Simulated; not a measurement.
# YCo5: magnetic states, part 2 of 3

The task, for YCo5: compare magnetic states.

DFT PBE+U, scalar-relativistic, plane waves, PAW. Earlier steps stand in the parts before.

### 4 Single point

Input file input.yaml:

```yaml
crystal:
  lattice:
    - [4.83, 0.0, 0.0]
    - [-2.415, 4.1829027003, 0.0]
    - [0.0, 0.0, 3.841]
  atoms:
    - { symbol: "Y", position: [0.0, 0.0, 0.0], spin: -0.3 }
    - { symbol: Co, position: [0.3333333333, 0.6666666667, 0.0], spin: 1.6 }
    - { symbol: Co, position: [0.6666666667, 0.3333333333, 0.0], spin: 1.6 }
    - { symbol: Co, position: [0.5, 0.0, 0.5], spin: 1.6 }
    - { symbol: Co, position: [0.5, 0.5, 0.5], spin: 1.6 }
    - { symbol: Co, position: [0.0, 0.5, 0.5], spin: 1.6 }
magnetization:
  spin_polarized: true
scf:
  occupations: { method: gaussian, width: 0.05 }
output:
  forces: true
  stress: true
  populations: true
hamiltonian:
  hubbard: { sites: [{ species: Co, l: d, u_eff: 1.0 }] }
  xc: pbe
kpoints:
  mp_grid: { grid: [12, 12, 14] }
```

Run with:

```sh
> dft run input.yaml --threads 4 --pin off --max-ram 8192MiB --backend cpu --events-out ev --progress --plain --runs-dir out
```

Output:

```text
Warning: RAYON_NUM_THREADS=4 ignored (pool sized by the plan → 4); use --threads N
Y: projections on atomic orbitals take those of the free atom [Ar 3d10] 4s2 4p6 4d1 5s2, of charge +0.00 (hamiltonian.pseudopotentials.projection_atoms); the dataset's partial waves leave at most 3.7e-6 of an orbital's norm unspanned inside its sphere
Co: projections on atomic orbitals take those of the free atom [Ne] 3s2 3p6 3d7 4s2, of charge +0.00 (hamiltonian.pseudopotentials.projection_atoms); the dataset's partial waves leave at most 1.4e-6 of an orbital's norm unspanned inside its sphere
Engine: dft, x86_64-unknown-linux-gnu
Pseudopotentials: kind: paw
Pseudopotential: Y, paw, valence charge 11, recommended cutoff 420 eV (normal), Y.paw
Pseudopotential: Co, paw, valence charge 17, recommended cutoff 420 eV (normal), Co.paw
Functional definition: PBE
  parameter kappa = 0.804
  parameter beta = 0.06672455060314922
  exchange = pbe_x(kappa = kappa, mu = beta*pi^2/3)
  correlation = pbe_c(beta = beta)
Crystal: 6 atoms, lattice volume = 77.601 Å³
Basis set: ecut = 420 eV, 1501 PW (Γ), exchange–correlation on 72×72×54 points (8 copies of the dense FFT grid, shifted against one another)
Bands: 63, of which v1, the nominal top of the filled ones, is band 48 counted from 1 (47 counted from 0)
Symmetry: 24 space group operations
Space group: P6/mmm (ITA 191), of the structure as read, at distance tolerance 4.3e-5 Å
Magnetic group: BNS 191.233 (UNI 1463), of the structure as read, at distance tolerance 4.3e-5 Å
k-points: 152 of 2016
Non-local potential: Y, projectors of the file, l = 0: 3, l = 1: 2, l = 2: 2, l = 3: 1
Non-local potential: Co, projectors of the file, l = 0: 3, l = 1: 2, l = 2: 3, l = 3: 1
PAW form: soft (Blöchl's): semilocal exchange-correlation on the pseudo side does not see the compensation charge
PAW one-centre angular grid: Y, 590 points (default); XC on 64 Gauss nodes
PAW one-centre angular grid: Co, 590 points (default); XC on 64 Gauss nodes
Initial density: superposition of atomic densities (chi_scale 0.1, normalization cell, long waves kept (reshape's long-wave potential 0.00 eV rms))
Starting moments: Σ|m| = 8.3 μB on 6 of 6 sites
Initial wavefunctions: pseudopotential atomic-orbital guess
Functional: x = pbe(κ = 0.804, μ = 0.2195149727645171), c = pbe(β = 0.06672455060314922)
SCF iter   1: F=—  HF=-29476.409941 eV  |F-HF|=—  |Δ(HF+E_count)|=         —  Δρ=7.76e-2 (↑2.36e-2 ↓7.76e-2)  dr2=4.71e0  dr2_m=7.38e-1  M=7.231 μB ∫|m|=7.983 μB  β_m=0.30  ethr=3.10e-3  ⟨swp⟩=5.2  Hψ=58558  notcnv=0  defer=55
preconditioner: auto → Kerker (q_TF=auto, 2.827 Å⁻¹)  [metal: Δε(μ)=0.001 eV  Ē_g=8.934 eV  σ=0.050 eV  W_gap=0.01  n_scr=26 (ndim 8)  ℏωp=31.0 eV  f_vac=0.000  D(μ)=10.27/eV (n_scr^D=148)]
spin=Collinear: Kerker preconditioning applied to the charge; magnetization (m = ρ↑ − ρ↓) channel mixes plain (no charge-response kernel on spin).
SCF iter   2: F=—  HF=-29476.494361 eV  |F-HF|=—  |Δ(HF+E_count)|=   8.44e-2  Δρ=1.05e-1 (↑2.96e-2 ↓1.05e-1)  dr2=1.02e1  dr2_m=1.43e0  M=7.162 μB ∫|m|=7.962 μB  β_m=0.30  ethr=3.10e-3  ⟨swp⟩=2.1  Hψ=30913  notcnv=0  defer=1813
SCF iter   3: F=—  HF=-29476.381195 eV  |F-HF|=—  |Δ(HF+E_count)|=   1.13e-1  Δρ=6.29e-2 (↑1.60e-2 ↓6.29e-2)  dr2=3.57e0  dr2_m=6.58e-1  M=7.000 μB ∫|m|=8.006 μB  β_m=0.30  ethr=3.10e-3  ⟨swp⟩=2.0  Hψ=24015  notcnv=0  defer=1813
SCF iter   4: F=—  HF=-29476.317349 eV  |F-HF|=—  |Δ(HF+E_count)|=   6.38e-2  Δρ=2.17e-2 (↑1.31e-2 ↓2.17e-2)  dr2=5.63e-1  dr2_m=1.57e-1  M=7.059 μB ∫|m|=8.170 μB  β_m=0.30  ethr=3.10e-3  ⟨swp⟩=2.0  Hψ=24400  notcnv=0  defer=1783
SCF iter   5: F=—  HF=-29476.385817 eV  |F-HF|=—  |Δ(HF+E_count)|=   6.85e-2  Δρ=5.74e-2 (↑2.13e-2 ↓5.74e-2)  dr2=3.04e0  dr2_m=5.03e-1  M=7.140 μB ∫|m|=8.306 μB  β_m=0.30  ethr=5.87e-4  ⟨swp⟩=2.8  Hψ=28769  notcnv=0  defer=1838
SCF iter   6: F=—  HF=-29476.296774 eV  |F-HF|=—  |Δ(HF+E_count)|=   8.90e-2  Δρ=1.49e-2 (↑1.49e-2 ↓1.36e-2)  dr2=2.29e-1  dr2_m=8.36e-2  M=7.107 μB ∫|m|=8.388 μB  β_m=1.00  ethr=5.87e-4  ⟨swp⟩=2.0  Hψ=24210  notcnv=0  defer=1819
SCF iter   7: F=—  HF=-29476.288935 eV  |F-HF|=—  |Δ(HF+E_count)|=   7.84e-3  Δρ=1.95e-2 (↑4.14e-3 ↓1.95e-2)  dr2=1.47e-1  dr2_m=9.79e-2  M=7.072 μB ∫|m|=8.579 μB  β_m=0.30  ethr=2.39e-4  ⟨swp⟩=2.4  Hψ=26662  notcnv=0  defer=1824
SCF iter   8: F=—  HF=-29476.312713 eV  |F-HF|=—  |Δ(HF+E_count)|=   2.38e-2  Δρ=1.57e-2 (↑3.34e-3 ↓1.57e-2)  dr2=1.05e-1  dr2_m=6.27e-2  M=7.093 μB ∫|m|=8.632 μB  β_m=0.30  ethr=1.53e-4  ⟨swp⟩=1.3  Hψ=17538  notcnv=0  defer=1824
SCF iter   9: F=—  HF=-29476.326718 eV  |F-HF|=—  |Δ(HF+E_count)|=   1.40e-2  Δρ=5.86e-3 (↑5.86e-3 ↓4.51e-3)  dr2=1.37e-2  dr2_m=1.39e-2  M=7.143 μB ∫|m|=8.687 μB  β_m=1.00  ethr=1.10e-4  ⟨swp⟩=2.0  Hψ=20051  notcnv=0  defer=1824
SCF iter  10: F=—  HF=-29476.330179 eV  |F-HF|=—  |Δ(HF+E_count)|=   3.46e-3  Δρ=5.97e-3 (↑1.68e-3 ↓5.97e-3)  dr2=1.59e-2  dr2_m=9.87e-3  M=7.143 μB ∫|m|=8.750 μB  β_m=0.30  ethr=1.43e-5  ⟨swp⟩=1.5  Hψ=20485  notcnv=0  defer=1824
SCF iter  11: F=—  HF=-29476.337250 eV  |F-HF|=—  |Δ(HF+E_count)|=   7.07e-3  Δρ=3.61e-3 (↑2.49e-3 ↓3.61e-3)  dr2=5.51e-3  dr2_m=4.96e-3  M=7.149 μB ∫|m|=8.762 μB  β_m=0.30  ethr=1.43e-5  ⟨swp⟩=1.6  Hψ=18917  notcnv=0  defer=1824
SCF iter  12: F=—  HF=-29476.342785 eV  |F-HF|=—  |Δ(HF+E_count)|=   5.53e-3  Δρ=5.81e-3 (↑1.26e-3 ↓5.81e-3)  dr2=1.69e-2  dr2_m=8.13e-3  M=7.166 μB ∫|m|=8.796 μB  β_m=0.30  ethr=5.74e-6  ⟨swp⟩=1.5  Hψ=20129  notcnv=0  defer=1824
SCF iter  13: F=—  HF=-29476.345529 eV  |F-HF|=—  |Δ(HF+E_count)|=   2.74e-3  Δρ=3.86e-3 (↑1.54e-3 ↓3.86e-3)  dr2=6.81e-3  dr2_m=4.36e-3  M=7.177 μB ∫|m|=8.813 μB  β_m=0.30  ethr=5.74e-6  ⟨swp⟩=1.2  Hψ=17910  notcnv=0  defer=1824
SCF iter  14: F=—  HF=-29476.347689 eV  |F-HF|=—  |Δ(HF+E_count)|=   2.16e-3  Δρ=3.60e-3 (↑1.28e-3 ↓3.60e-3)  dr2=6.47e-3  dr2_m=3.50e-3  M=7.186 μB ∫|m|=8.831 μB  β_m=0.30  ethr=5.74e-6  ⟨swp⟩=1.0  Hψ=17800  notcnv=0  defer=1824
SCF iter  15: F=—  HF=-29476.349110 eV  |F-HF|=—  |Δ(HF+E_count)|=   1.42e-3  Δρ=2.22e-3 (↑1.72e-3 ↓2.22e-3)  dr2=2.38e-3  dr2_m=2.14e-3  M=7.201 μB ∫|m|=8.845 μB  β_m=1.00  ethr=5.74e-6  ⟨swp⟩=1.2  Hψ=17941  notcnv=0  defer=1824
SCF iter  16: F=—  HF=-29476.349644 eV  |F-HF|=—  |Δ(HF+E_count)|=   5.33e-4  Δρ=1.75e-3 (↑5.97e-4 ↓1.75e-3)  dr2=8.56e-4  dr2_m=9.01e-4  M=7.202 μB ∫|m|=8.863 μB  β_m=0.30  ethr=2.48e-6  ⟨swp⟩=1.5  Hψ=18786  notcnv=0  defer=1819
Mixer restart at iter 16: flushing history
spin-set hold released at iteration 16 (site moments' squared step at or under half its running peak, from the soft ceiling on): the magnetisation degrees of freedom join the quasi-Newton model from the next iteration; the mixer history was flushed
SCF iter  17: F=—  HF=-29476.350675 eV  |F-HF|=—  |Δ(HF+E_count)|=   1.03e-3  Δρ=1.23e-3 (↑9.12e-4 ↓1.23e-3)  dr2=1.59e-3  dr2_m=2.64e-4  M=7.210 μB ∫|m|=8.872 μB  β_m=0.43  ethr=8.91e-7  ⟨swp⟩=2.0  Hψ=21669  notcnv=0  defer=1819
SCF iter  18: F=—  HF=-29476.351901 eV  |F-HF|=—  |Δ(HF+E_count)|=   1.23e-3  Δρ=4.44e-3 (↑5.19e-4 ↓4.44e-3)  dr2=1.51e-2  dr2_m=3.03e-3  M=7.201 μB ∫|m|=8.875 μB  β_m=0.08  ethr=8.91e-7  ⟨swp⟩=2.0  Hψ=25575  notcnv=0  defer=1817  recentre
SCF iter  19: F=—  HF=-29476.351336 eV  |F-HF|=—  |Δ(HF+E_count)|=   5.66e-4  Δρ=9.67e-4 (↑5.71e-4 ↓9.67e-4)  dr2=1.70e-4  dr2_m=3.24e-4  M=7.211 μB ∫|m|=8.879 μB  β_m=0.12  ethr=8.91e-7  ⟨swp⟩=2.0  Hψ=24120  notcnv=0  defer=1817
SCF iter  20: F=—  HF=-29476.352353 eV  |F-HF|=—  |Δ(HF+E_count)|=   1.02e-3  Δρ=6.76e-4 (↑3.05e-4 ↓6.76e-4)  dr2=1.25e-4  dr2_m=1.23e-4  M=7.218 μB ∫|m|=8.894 μB  β_m=0.27  ethr=1.77e-7  ⟨swp⟩=2.0  Hψ=27866  notcnv=0  defer=1817
SCF iter  21: F=—  HF=-29476.352858 eV  |F-HF|=—  |Δ(HF+E_count)|=   5.06e-4  Δρ=2.18e-4 (↑6.28e-5 ↓2.18e-4)  dr2=1.31e-5  dr2_m=1.05e-5  M=7.223 μB ∫|m|=8.910 μB  β_m=0.63  ethr=1.30e-7  ⟨swp⟩=2.0  Hψ=31781  notcnv=0  defer=1812
SCF iter  22: F=—  HF=-29476.352871 eV  |F-HF|=—  |Δ(HF+E_count)|=   1.24e-5  Δρ=2.94e-4 (↑3.92e-5 ↓2.94e-4)  dr2=5.19e-5  dr2_m=1.41e-5  M=7.223 μB ∫|m|=8.909 μB  β_m=0.82  ethr=1.37e-8  ⟨swp⟩=1.9  Hψ=19349  notcnv=0  defer=1812
SCF iter  23: F=—  HF=-29476.352882 eV  |F-HF|=—  |Δ(HF+E_count)|=   1.12e-5  Δρ=2.78e-5 (↑2.43e-5 ↓2.78e-5)  dr2=9.50e-7  dr2_m=7.51e-8  M=7.222 μB ∫|m|=8.908 μB  β_m=0.91  ethr=1.37e-8  ⟨swp⟩=2.0  Hψ=25409  notcnv=0  defer=1812
SCF iter  24: F=—  HF=-29476.352882 eV  |F-HF|=—  |Δ(HF+E_count)|=   6.01e-7  Δρ=6.71e-5 (↑1.80e-5 ↓6.71e-5)  dr2=4.25e-6  dr2_m=5.19e-7  M=7.222 μB ∫|m|=8.908 μB  β_m=0.91  ethr=9.90e-10  ⟨swp⟩=2.2  Hψ=24726  notcnv=0  defer=1812
SCF iter  25: F=—  HF=-29476.352882 eV  |F-HF|=—  |Δ(HF+E_count)|=   1.80e-9  Δρ=3.75e-5 (↑1.29e-5 ↓3.75e-5)  dr2=1.46e-6  dr2_m=1.40e-7  M=7.222 μB ∫|m|=8.907 μB  β_m=0.72  ethr=9.90e-10  ⟨swp⟩=2.0  Hψ=24066  notcnv=0  defer=1812
SCF iter  26: F=—  HF=-29476.352882 eV  |F-HF|=—  |Δ(HF+E_count)|=   7.29e-8  Δρ=2.23e-5 (↑4.62e-6 ↓2.23e-5)  dr2=4.88e-7  dr2_m=5.83e-8  M=7.222 μB ∫|m|=8.907 μB  β_m=0.86  ethr=9.90e-10  ⟨swp⟩=1.1  Hψ=17451  notcnv=0  defer=1812
SCF iter  27: F=-29476.352882 eV  HF=-29476.352882 eV  |F-HF|=4.74e-8  |Δ(HF+E_count)|=   1.15e-8  Δρ=6.58e-6 (↑2.36e-6 ↓6.58e-6)  dr2=5.32e-8  dr2_m=3.50e-9  M=7.222 μB ∫|m|=8.907 μB  ethr=1.04e-10  ⟨swp⟩=7.6  Hψ=67585  notcnv=0
SCF 1 converged in 27 iterations: F = -29476.352882 eV  dr2 = 5.32e-8
Symmetry: 8 space group operations
k-points: 344 of 2016
Initial density: read from a saved state, or passed on in memory by an earlier SCF of this step, an earlier step, the calling program or the single point that the run made first
Starting moments: Σ|m| = 8.3 μB on 6 of 6 sites; this step starts from the density that it was given
Initial wavefunctions: those read from a saved state, or passed on in memory by an earlier step or the calling program
iter 1 solved again at ethr=5.52e-11 eV; its pass at ethr=1.04e-6 eV (dr2=5.30e-8 eV) is discarded
SCF iter   1: F=—  HF=-29476.352882 eV  |F-HF|=—  |Δ(HF+E_count)|=         —  Δρ=6.58e-6 (↑2.34e-6 ↓6.58e-6)  dr2=5.30e-8  dr2_m=3.52e-9  M=7.222 μB ∫|m|=8.907 μB  ethr=5.52e-11  ⟨swp⟩=1.0  Hψ=172743  notcnv=0
preconditioner: auto → Kerker (q_TF=auto, 2.827 Å⁻¹)  [metal: Δε(μ)=0.002 eV  Ē_g=9.005 eV  σ=0.050 eV  W_gap=0.02  n_scr=26 (ndim 8)  ℏωp=31.0 eV  f_vac=0.000  D(μ)=8.94/eV (n_scr^D=136)]
spin=Collinear: Kerker preconditioning applied to the charge; magnetization (m = ρ↑ − ρ↓) channel mixes plain (no charge-response kernel on spin).
SCF iter   2: F=—  HF=-29476.352883 eV  |F-HF|=—  |Δ(HF+E_count)|=   9.80e-7  Δρ=1.73e-4 (↑3.41e-5 ↓1.73e-4)  dr2=2.87e-5  dr2_m=3.64e-6  M=7.221 μB ∫|m|=8.907 μB  β_m=0.30  ethr=5.52e-11  ⟨swp⟩=4.0  Hψ=104383  notcnv=0
SCF iter   3: F=—  HF=-29476.352887 eV  |F-HF|=—  |Δ(HF+E_count)|=   3.39e-6  Δρ=3.77e-4 (↑7.84e-5 ↓3.77e-4)  dr2=1.28e-4  dr2_m=1.65e-5  M=7.223 μB ∫|m|=8.908 μB  β_m=0.20  ethr=5.52e-11  ⟨swp⟩=3.0  Hψ=100208  notcnv=0  recentre
SCF iter   4: F=—  HF=-29476.352882 eV  |F-HF|=—  |Δ(HF+E_count)|=   4.36e-6  Δρ=6.42e-6 (↑3.56e-6 ↓6.42e-6)  dr2=1.24e-7  dr2_m=6.17e-9  M=7.222 μB ∫|m|=8.907 μB  β_m=0.25  ethr=5.52e-11  ⟨swp⟩=3.0  Hψ=88995  notcnv=0
SCF iter   5: F=-29476.352882 eV  HF=-29476.352882 eV  |F-HF|=1.59e-8  |Δ(HF+E_count)|=   1.39e-8  Δρ=2.67e-6 (↑2.26e-6 ↓2.67e-6)  dr2=2.04e-8  dr2_m=2.84e-10  M=7.222 μB ∫|m|=8.907 μB  ethr=5.52e-11  ⟨swp⟩=1.0  Hψ=92963  notcnv=0
SCF 2 converged in 5 iterations: F = -29476.352882 eV  dr2 = 2.04e-8
SCF converged after 27 iterations
Magnetization: 7.2218 μB (51.6109 up, 44.3891 down)
Absolute magnetization: 8.9092 μB (∫|ρ↑−ρ↓|, with the PAW one-centre terms)
Spin contamination: 0.3553 ħ² per cell (⟨S²⟩ above its minimum at these occupations)
Per-site moments (μB) at R_I (Å): [(-0.20808053662367526, 1.1502982425795902), (1.5814458581282604, 0.9789725503094997), (1.5814458581282602, 0.9789725503094997), (1.6241660016863406, 0.9789725503094997), (1.6241660016863388, 0.9789725503094998), (1.6241660016863382, 0.9789725503094997)]
Free energy (F): -29476.352882 eV
Harris-Foulkes:  -29476.352882 eV  (|F-HF|=4.74e-8)
Internal energy: -29476.341712 eV  (E = F + TS)
E sigma→0 (E₀):  -29476.347297 eV
Entropy (-TS):   -0.011170 eV (-1.862 meV/atom)
Fermi energy:    17.201031 eV
--- Per-component energies (eV) ---
  E_band       = -1389.917429
  E_kinetic    = 2590.519866
  E_local      = -17331.824643  (includes V_loc(G=0)·N_el)
  E_nonlocal   = 2324.253247
  E_hartree    = 7390.016758
  E_xc         = -973.101430
  E_vxc        = -1231.337009  (∫ρ·V_xc dr)
  E_hubbard    = 3.469341  (on-site DFT+U / exact-exchange correction)
  E_vhub       = -12.663180  (the Hubbard potential's part of the band-sum identity)
  E_paw        = -10407.684156  (= ΣΔE_a)
  E_vpaw       = -2508.882289  (= ΣTr[D̂ρ^β])
  E_aug_tail   = 0.000479  (compensation charges beyond the density's cutoff)
  E_ewald      = -13071.991173
  E_smearing   = -0.011170  (= −TS)
  E_closure    = -0.000000  (closes the sum)
  Σ components = -29476.352882   (vs F -29476.352882, Δ=0.00e0)
--- Forces (eV/Å), atoms counted from 1 ---
  atom   1  Y      0.00000000     0.00000000     0.00000000
  atom   2  Co    -0.00000000     0.00000000    -0.00000000
  atom   3  Co     0.00000000     0.00000000     0.00000000
  atom   4  Co     0.00000000     0.00000000     0.00000000
  atom   5  Co     0.00000000    -0.00000000     0.00000000
  atom   6  Co     0.00000000     0.00000000     0.00000000
  max |Σ_I F_I| component: 3.47e-18 eV/Å
--- Stress (GPa, compression-positive) ---
       12.117727       0.000000      -0.000000
       -0.000000      12.117727      -0.000000
       -0.000000      -0.000000      14.663683
  P = ⅓ Tr σ = 12.9664 GPa (129.664 kbar)
--- Band table (eV; the first three rows and the last of 304) ---
  k-point 0 ↑: bands = ["-78.7987", "-78.7458", "-78.7458", "-78.6656", "-78.6591", "-42.3016", "-42.2326", "-42.1229", "-42.0946", "-42.0946", "-42.0257", "-42.0257", "-41.9300", "-41.9300", "-41.9218", "-41.8845", "-41.8758", "-41.8758", "-41.8129", "-41.8129", "-24.3945", "-4.5079", "-4.5079", "-4.4199", "8.9570", "11.4737", "12.6092", "12.6092", "12.8696", "12.8696", "12.9587", "12.9813", "13.0903", "13.0903", "13.5953", "13.9827", "13.9827", "14.4592", "14.4592", "14.7092", "14.7092", "14.8601", "14.9570", "15.2252", "15.2252", "15.5969", "15.5969", "16.4555", "16.5292", "16.5292", "18.2606", "18.4239", "18.4239", "18.8795", "19.3185", "19.8135", "19.8135", "21.6937", "21.6937", "25.9762", "26.0895", "26.0895", "28.3400"]
  k-point 1 ↑: bands = ["-78.7981", "-78.7458", "-78.7458", "-78.6657", "-78.6597", "-42.2967", "-42.2449", "-42.1104", "-42.0939", "-42.0939", "-42.0306", "-42.0306", "-41.9295", "-41.9295", "-41.9218", "-41.8897", "-41.8710", "-41.8710", "-41.8141", "-41.8141", "-24.3940", "-4.5073", "-4.5073", "-4.4293", "9.0178", "11.4959", "12.6315", "12.6315", "12.7835", "12.8302", "12.8302", "13.0035", "13.1103", "13.1103", "13.8095", "14.0308", "14.0308", "14.3689", "14.3689", "14.8166", "14.8166", "14.8311", "14.9543", "15.2268", "15.2268", "15.6050", "15.6050", "16.4555", "16.4588", "16.4588", "18.2587", "18.3905", "18.3908", "18.3908", "19.6368", "19.6368", "19.6536", "21.9472", "21.9472", "26.0246", "26.0246", "26.1947", "28.1513"]
  k-point 2 ↑: bands = ["-78.7964", "-78.7459", "-78.7459", "-78.6659", "-78.6613", "-42.2820", "-42.2711", "-42.0922", "-42.0922", "-42.0838", "-42.0428", "-42.0428", "-41.9278", "-41.9278", "-41.9218", "-41.9050", "-41.8586", "-41.8586", "-41.8176", "-41.8176", "-24.3925", "-4.5057", "-4.5057", "-4.4556", "9.1975", "11.5591", "12.4973", "12.6964", "12.6964", "12.7338", "12.7338", "13.0640", "13.1693", "13.1693", "14.1441", "14.1441", "14.2092", "14.2350", "14.2350", "14.7475", "14.9468", "15.0013", "15.0013", "15.2320", "15.2320", "15.6371", "15.6371", "16.2612", "16.2612", "16.4555", "17.5907", "18.2522", "18.2912", "18.2912", "19.2743", "19.2743", "20.0821", "22.5317", "22.5317", "25.8276", "25.8276", "26.6781", "27.4277"]
  k-point 151 ↓: bands = ["-76.7902", "-76.7902", "-76.7692", "-76.7550", "-76.7550", "-40.3042", "-40.3042", "-40.2210", "-40.1890", "-40.1890", "-40.1003", "-40.0633", "-40.0633", "-40.0278", "-40.0196", "-40.0061", "-40.0061", "-39.9821", "-39.9821", "-39.9524", "-24.5273", "-4.7657", "-4.7005", "-4.7005", "12.7026", "12.7026", "13.1189", "13.1189", "13.9379", "14.0389", "14.8500", "14.8618", "14.8618", "15.0466", "15.0466", "15.4445", "15.4445", "15.7409", "15.7993", "15.8370", "15.8370", "16.6229", "16.6229", "16.7163", "17.2021", "17.2357", "17.4883", "17.4883", "17.8637", "18.0231", "18.0231", "18.7516", "18.7908", "18.7908", "19.6026", "21.5577", "21.5577", "21.8073", "21.8073", "22.9945", "27.6424", "27.6424", "27.6941"]
Occupation matrices written to <dir>
--- Löwdin populations: 6 sites ---
  site symbol       q [e]    m [muB]
     0      Y     11.2071    -0.5367
     1     Co     16.7502     1.5883
     2     Co     16.7502     1.5883
     3     Co     16.7662     1.6263
     4     Co     16.7662     1.6263
     5     Co     16.7662     1.6263
  spilling = 0.010352 (of n_electrons = 96.000000)
```

Wall time 52 s (4 threads of Intel Xeon Platinum 8559C (Emerald Rapids), shared host); peak memory 2.7 GiB.

By site:

| atom | moment in the atom's sphere (μB) | Löwdin electrons |
| --- | --- | --- |
| Y1 | -0.21 | 11.21 |
| Co2 | 1.58 | 16.75 |
| Co3 | 1.58 | 16.75 |
| Co4 | 1.62 | 16.77 |
| Co5 | 1.62 | 16.77 |
| Co6 | 1.62 | 16.77 |

The Löwdin counts miss 0.99 of the 96 electrons, which the atomic orbitals do not span, so they are no charges.

(Continued in part 3 of 3.)
